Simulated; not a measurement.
# ZrB2: stress in a strained cell

Aim: deform ZrB2 (equal xx and yy strain of -3 %) and compute stress, forces and field gradients with LAPW, PAW and all-electron datasets made for the crystal.

Method: DFT PBE, scalar-relativistic.

### Step 1. The structure to begin with

Symmetry: P6/mmm, No. 191, hexagonal system. The conventional cell has a = 3.165 Å, b = 3.165 Å, c = 3.520 Å, α = 90.00°, β = 90.00°, γ = 120.00°. Zr (site symmetry 6/mmm) has 12 B at 2.54 Å as nearest neighbours. B (site symmetry -6m2) is surrounded by 3 B at 1.83 Å and 6 Zr at 2.54 Å.

Structure file:

```xyz
3
Lattice="3.1650 0.0000 0.0000 -1.5825 2.7410 0.0000 0.0000 0.0000 3.5200" Properties=species:S:1:pos:R:3 pbc="T T T"
Zr    0.0000    0.0000    0.0000
B     0.0000    1.8273    1.7600
B     1.5825    0.9137    1.7600
```

Atoms are numbered in the order of the input: Zr1, B2, B3.

### Step 2. After the deformation

Space group P6/mmm before, P6/mmm after.

### Step 3. LAPW, all electrons

input.yaml reads:

```yaml
crystal:
  lattice:
    - [3.0700498307, 0.0, 0.0]
    - [-1.5350249154, 2.6587411443, 0.0]
    - [0.0, 0.0, 3.52]
  atoms:
    - { symbol: Zr, position: [0.0, 0.0, 0.0] }
    - { symbol: B, position: [0.3333333333, 0.6666666667, 0.5] }
    - { symbol: B, position: [0.6666666667, 0.3333333333, 0.5] }
kpoints:
  mp_grid: { grid: [12, 12, 9] }
  band_path:
    path:
      - [0.0, 0.0, 0.0]
      - [0.5, 0.0, 0.0]
      - [0.3333333333, 0.3333333333, 0.0]
      - [0.0, 0.0, 0.0]
      - [0.0, 0.0, 0.5]
      - [0.5, 0.0, 0.5]
      - [0.3333333333, 0.3333333333, 0.5]
      - [0.0, 0.0, 0.5]
      - [0.5, 0.0, 0.5]
    npoints: 5
scf:
  occupations: { method: fermi_dirac, width: 0.05 }
hamiltonian:
  xc: pbe
  pseudopotentials: { kind: all_electron, lapw: { basis_error: 0.001 } }
output:
  forces: true
  stress: true
  eigenvalues: true
```

Started as:

```bash
> dft run input.yaml --threads 1 --pin off --max-ram 6144MiB --backend cpu --events-out ev --progress --plain --runs-dir out
```

The log of the run, shortened:

```text
LAPW: plane waves up to 8.866 Å⁻¹, error target 1.0e-3 eV per atom; small_component_spin mean_spin; B in spheres of 0.886 Å, 5 of its electrons in bands, Dirac shells []; Zr in spheres of 1.207 Å, 30 of its electrons in bands, Dirac shells []
[...]
Pseudopotentials: kind: all_electron
Pseudopotential: Zr, LAPW, valence charge 30, Koelling and Harmon's equation, gaussian nucleus
Pseudopotential: B, LAPW, valence charge 5, Koelling and Harmon's equation, gaussian nucleus
Functional definition: PBE
[...]
Crystal: 3 atoms, lattice volume = 28.732 Å³
Basis set: ecut = 299.48707247790037 eV, 339 PW (Γ), exchange–correlation at level 2
Bands: 24, of which v1, the nominal top of the filled ones, is band 20 counted from 1 (19 counted from 0)
Symmetry: 24 space group operations
Space group: P6/mmm (ITA 191), of the structure as read, at distance tolerance 3.1e-5 Å
k-points: 95 of 1296
[...]
SCF iter   1: F=—  HF=-99283.702618 eV  |F-HF|=—  |Δ(HF+E_count)|=         —  Δρ=8.10e-2  dr2=3.65e0  ethr=9.12e-3  ⟨swp⟩=2.0  Hψ=15020  notcnv=0
[...]
the basis was enlarged: its passes take 89.5 KiB over the memory plan, 1 of 1 planned eigensolver slots
[...]
SCF iter   7: F=-99282.410196 eV  HF=-99282.410196 eV  |F-HF|=5.35e-8  |Δ(HF+E_count)|=   1.46e-6  Δρ=1.18e-5  dr2=4.42e-8  ethr=1.02e-8  ⟨swp⟩=3.0  Hψ=6635  notcnv=0
[...]
NSCF: frozen V_eff on 41 k-points
SCF converged after 7 iterations
Free energy (F): -99282.410196 eV
[...]
E sigma→0 (E₀):  -99282.409180 eV
Entropy (-TS):   -0.002031 eV (-0.677 meV/atom)
Fermi energy:    18.582519 eV
[...]
--- Forces (eV/Å), atoms counted from 1 ---
  atom   1  Zr     0.00000000     0.00000000     0.00000000
  atom   2  B     -0.00000000    -0.00000000     0.00000000
  atom   3  B      0.00000000     0.00000000     0.00000000
[...]
--- Stress (GPa, compression-positive) ---
       23.768213      -0.000000       0.000000
       -0.000000      23.768213       0.000000
        0.000000       0.000000      12.191849
  P = ⅓ Tr σ = 19.9094 GPa (199.094 kbar)
--- Band table (eV; the first three rows and the last of 95) ---
  k-point 0: bands = ["-379.5535", "-292.4490", "-292.4281", "-292.4281", "-154.4602", "-154.4460", "-149.6016", "-149.5976", "-149.5976", "-149.5812", "-149.5812", "-29.9448", "-8.1991", "-7.4582", "-7.4582", "5.4387", "15.7029", "15.9593", "15.9593", "15.9928", "22.2556", "22.2556", [...]
[...]
```

It took 16 s on 1 thread of Arm Neoverse V2, shared host; peak memory 0.38 GiB.

This run gives: pressure 19.91 GPa; no gap.

### Step 4. PAW on the default files

input.yaml reads:

```yaml
crystal:
  lattice:
    - [3.0700498307, 0.0, 0.0]
    - [-1.5350249154, 2.6587411443, 0.0]
    - [0.0, 0.0, 3.52]
  atoms:
    - { symbol: Zr, position: [0.0, 0.0, 0.0] }
    - { symbol: B, position: [0.3333333333, 0.6666666667, 0.5] }
    - { symbol: B, position: [0.6666666667, 0.3333333333, 0.5] }
kpoints:
  mp_grid: { grid: [12, 12, 9] }
scf:
  occupations: { method: fermi_dirac, width: 0.05 }
hamiltonian:
  xc: pbe
  pseudopotentials: { kind: paw }
output:
  forces: true
  stress: true
  eigenvalues: true
  efg: { contact_densities: true }
```

Started as:

```bash
> dft run input.yaml --threads 1 --pin off --max-ram 6144MiB --backend cpu --events-out ev --progress --plain --runs-dir out
```

The log of the run, shortened:

```text
Zr: output.efg is read without spin–orbit coupling, which moves field gradients at and beside such atoms by some per cent and up to a factor of two; PAW files take it under magnetization.noncollinear and magnetization.spin_orbit
[...]
Pseudopotentials: kind: paw
Pseudopotential: Zr, paw, valence charge 12, recommended cutoff 420 eV (normal)
Pseudopotential: B, paw, valence charge 3, recommended cutoff 420 eV (normal)
[... 1 set-up line as earlier in the session ...]
[...]
Crystal: 3 atoms, lattice volume = 28.732 Å³
Basis set: ecut = 420 eV, 563 PW (Γ), exchange–correlation on 48×48×48 points (8 copies of the dense FFT grid, shifted against one another)
Bands: 13, of which v1, the nominal top of the filled ones, is band 9 counted from 1 (8 counted from 0)
[... 2 set-up lines as earlier in the session ...]
k-points: 95 of 1296
[...]
--- Stress (GPa, compression-positive) ---
       23.749477      -0.000000       0.000000
       -0.000000      23.749477       0.000000
        0.000000       0.000000      12.099854
  P = ⅓ Tr σ = 19.8663 GPa (198.663 kbar)
--- PAW observables at the nuclei: V_zz in 10²¹ V/m², potentials from the cell's mean, atoms counted from 1 ---
  atom   1  Zr V_zz =    +4.784965   η = 0.0000   by run symmetry: allowed
            electrostatic potential = -5931.828650 V   contact ρ = 490517.485160 e/Å³
  atom   2  B  V_zz =    +0.195888   η = 0.0000   by run symmetry: allowed
            electrostatic potential = -334.483285 V   contact ρ = 486.264500 e/Å³
  atom   3  B  V_zz =    +0.195888   η = 0.0000   by run symmetry: allowed
            electrostatic potential = -334.483285 V   contact ρ = 486.264500 e/Å³
--- Band table (eV; the first three rows and the last of 95) ---
  k-point 0: bands = ["-31.5301", "-9.7846", "-9.0426", "-9.0426", "3.8507", "14.1149", "14.3734", "14.3734", "14.4069", "20.6662", "20.6662", "21.2143", "21.2143"]
[...]
```

Wall time 2.9 s (1 thread of Arm Neoverse V2, shared host); peak memory 0.36 GiB.

In short: pressure 19.87 GPa; no gap; Vzz Zr1 4.78 (η = 0.00), B2 0.20 (η = 0.00) (10²¹ V/m²).

### Step 5. All-electron PAW on datasets made for the crystal

Changes to input.yaml since step 4:

```diff
@@ -15,3 +15,3 @@
   xc: pbe
-  pseudopotentials: { kind: paw }
+  pseudopotentials: { kind: all_electron, datasets: crystal }
 output:
```

Started as:

```bash
> dft run input.yaml --threads 1 --pin off --max-ram 6144MiB --backend cpu --events-out ev --progress --plain --runs-dir out
```

The log of the run, shortened:

```text
[...]
Zr: output.efg is read without spin–orbit coupling, which moves field gradients at and beside such atoms by some per cent and up to a factor of two; PAW files take it under magnetization.noncollinear and magnetization.spin_orbit
[...]
[... 1 set-up line as earlier in the session ...]
Pseudopotential: Zr, paw, valence charge 12, recommended cutoff 340 eV (normal), Koelling and Harmon's equation, gaussian nucleus
Pseudopotential: B, paw, valence charge 3, recommended cutoff 340 eV (normal), Koelling and Harmon's equation, gaussian nucleus
[... 1 set-up line as earlier in the session ...]
[...]
Crystal: 3 atoms, lattice volume = 28.732 Å³
Basis set: ecut = 340 eV, 401 PW (Γ), exchange–correlation on 40×40×48 points (8 copies of the dense FFT grid, shifted against one another)
Bands: 13, of which v1, the nominal top of the filled ones, is band 9 counted from 1 (8 counted from 0)
[... 1 set-up line as earlier in the session ...]
[...]
  atom   3  B      0.00000000     0.00000000     0.00000000
[...]
--- Stress (GPa, compression-positive) ---
       23.767152      -0.000000       0.000000
       -0.000000      23.767152       0.000000
        0.000000       0.000000      12.193440
  P = ⅓ Tr σ = 19.9092 GPa (199.092 kbar)
--- PAW observables at the nuclei: V_zz in 10²¹ V/m², potentials from the cell's mean, atoms counted from 1 ---
  atom   1  Zr V_zz =    +4.764917   η = 0.0000   by run symmetry: allowed
            electrostatic potential = -5931.714694 V   contact ρ = 490584.320122 e/Å³
  atom   2  B  V_zz =    +0.224375   η = 0.0000   by run symmetry: allowed
            electrostatic potential = -334.498960 V   contact ρ = 486.286419 e/Å³
  atom   3  B  V_zz =    +0.224375   η = 0.0000   by run symmetry: allowed
            electrostatic potential = -334.498960 V   contact ρ = 486.286419 e/Å³
--- Band table (eV; the first three rows and the last of 95) ---
  k-point 0: bands = ["-29.9445", "-8.1987", "-7.4581", "-7.4581", "5.4387", "15.7030", "15.9592", "15.9592", "15.9928", "22.2556", "22.2556"]
[...]
```

It took 7.4 s on 1 thread of Arm Neoverse V2, shared host; peak memory 0.45 GiB.

In short: pressure 19.91 GPa; no gap; Vzz Zr1 4.76 (η = 0.00), B2 0.22 (η = 0.00) (10²¹ V/m²).

### Step 6. Stress and forces compared

Stress (GPa, compression positive):

```
          method     xx     yy     zz    yz    xz    xy
            LAPW  23.77  23.77  12.19  0.00  0.00  0.00
             PAW  23.75  23.75  12.10  0.00  0.00  0.00
crystal datasets  23.77  23.77  12.19  0.00  0.00  0.00
```

| method | pressure (GPa) | Vzz Zr1 (10²¹ V/m²) | Vzz B2 (10²¹ V/m²) | SCF cycles, all passes |
| --- | --- | --- | --- | --- |
| LAPW | 19.91 | – | – | 7 |
| PAW | 19.87 | 4.78 | 0.20 | 6 |
| crystal datasets | 19.91 | 4.76 | 0.22 | 8 |

### Step 7. Results

```
                                 quantity                                              value
                                 pressure  LAPW 19.91, PAW 19.87, crystal datasets 19.91 GPa
largest shear or deviatoric stress (LAPW)                                           7.72 GPa
```

What this shows: The largest part of the stress beyond the pressure is 7.72 GPa in size, in the zz component; the atoms are carried along and not relaxed. No run of the undeformed cell stands beside it, so the pressure holds what the given cell had before the change. PAW: stress within 0.09 GPa of LAPW. Crystal datasets: stress within 0.01 GPa of LAPW.
